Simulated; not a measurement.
# SrMg (P-6m2): convergence test of the k-point mesh

Aim: a convergence test of the k-point mesh, for SrMg (P-6m2), run from a script.

All numbers are computed with an electronic-structure code, driven from Python. Level of theory: DFT PBEsol, plane waves, PAW.

### 1 The structure

The structure is hexagonal, space group P-6m2 (No. 187). The conventional cell has a = 4.052 Å, b = 4.052 Å, c = 5.589 Å, α = 90.00°, β = 90.00°, γ = 120.00°. Sr (site symmetry -6m2) is surrounded by 6 Mg at 3.64 Å and 6 Sr at 4.05 Å. Mg (site symmetry -6m2) is surrounded by 6 Sr at 3.64 Å and 6 Mg at 4.05 Å.

The script holds or builds the structure itself.

### 2 The script

Contents of srmg_kconv.py:

```python
"""Convergence of SrMg with the k-point mesh."""

import dft as az
import numpy as np
from tabulate import tabulate

SCF_TOL = 1e-08
SMEARING = "Methfessel-Paxton"
WIDTH_EV = 0.05
FUNCTIONAL = "pbesol"
CUTOFF_EV = 380


def main() -> None:
    vectors = np.array([
        [4.05167, 0.0, 0.0],
        [-2.02584, 3.50885, 0.0],
        [0.0, 0.0, 5.58938],
    ])
    system = (
        az.Lattice.of(vectors)
        .atom("Sr", [0.0, 0.0, 0.0])
        .atom("Mg", [2 / 3, 1 / 3, 0.5])
    )

    model = (
        system.calculation()
        .pseudopotentials("paw")
        .scf(tolerance=SCF_TOL, lower_state_search="off")
        .occupations(SMEARING, width=WIDTH_EV)  # smearing steadies the SCF of a metal
        .functional(FUNCTIONAL)
        .basis(CUTOFF_EV)  # cutoff of the orbital basis
        .stress()
    )

    rows = []
    for value in [0.9, 0.7, 0.55, 0.45, 0.35]:
        rep = model.kpoints(spacing=value).run(threads=1).report
        rows.append((value, rep["free_energy_ev"] / len(rep["lattice"]["sites"]), rep["n_iterations"], sum(rep["stress_gpa"][i][i] for i in range(3)) / 3, rep["n_kpoints"]))

    print(tabulate(rows, headers=["spacing (1/A)", "F/atom (eV)", "iterations", "P (GPa)", "k-points"], floatfmt=".4f", tablefmt="simple"))

    # the last row is the reference
    for row in rows[:-1]:
        shift = 1000 * (row[1] - rows[-1][1])
        print(f"{row[0]}: {shift:+.2f} meV/atom" + ("  (within 5 meV)" if abs(shift) < 5 else ""))


if __name__ == "__main__":
    main()
```

### 3 Running it

Command:

```console
> python srmg_kconv.py
```

The program printed:

```text
DeckWarning: basis.ecutwfc = 380 eV is below the records' recommended 420 eV, and the density's cutoff is lower with it unless basis.ecutrho_ratio is high enough to keep the records' density cutoff: compare with a run at a higher cutoff
DeckWarning: output.stress: scf.convergence.dr2_threshold = 1e-8 eV is looser than the 2e-10 eV advised for a printed stress (1e-10 eV for each atom of the cell: 2). What an SCF threshold leaves in a stress goes as its square root, and in the free energy as the threshold itself, and one threshold admits the most on a small cell: of the crystals measured, under no hybrid functional and no lock of [...]
  spacing (1/A)    F/atom (eV)    iterations    P (GPa)    k-points
---------------  -------------  ------------  ---------  ----------
         0.9000     -2702.0281            12    -1.5427           4
         0.7000     -2701.9029             7    -0.5355           6
         0.5500     -2701.9684             8    -0.3234           8
         0.4500     -2701.9684             8    -0.3234           8
         0.3500     -2702.0122             7    -0.7851          21
0.9: -15.98 meV/atom
0.7: +109.26 meV/atom
0.55: +43.74 meV/atom
0.45: +43.74 meV/atom
```

(Warnings from the package without file and line, shortened.)

It took 5.9 s on 1 thread of Arm Neoverse V1, shared host; peak memory 0.37 GiB.

### 4 The engine's runs

One row for each of the 5 runs:

```tsv
run	k spacing	energy from run 5 (meV/atom)	pressure (GPa)	SCF cycles	CPU time (s)
1	0.9	-15.98	-1.54	12	0.62
2	0.7	109.26	-0.54	7	0.65
3	0.55	43.74	-0.32	8	0.83
4	0.45	43.74	-0.32	8	0.82
5	0.35	0.00	-0.79	7	1.7
```

Energies are free energies F = E - TS of the smeared occupations. 

### 5 Results

| quantity | value |
| --- | --- |
| runs compared | 5 |
| last run but one, from the last | +43.74 meV/atom |
| within 5 meV/atom of the last run from | no earlier run |

**Reading.** The last two runs still differ by 43.7 meV/atom, so the sweep hasn't reached convergence. The error takes both signs: k-point sampling isn't variational, and a metal's Fermi surface makes it slow. Notes:
- The cutoff lies under the one recommended for these potentials.
- The structure comes from a database of computed cells and needn't be a stable or known phase.
- Shifts are counted from the finest mesh, which is itself no proven limit.
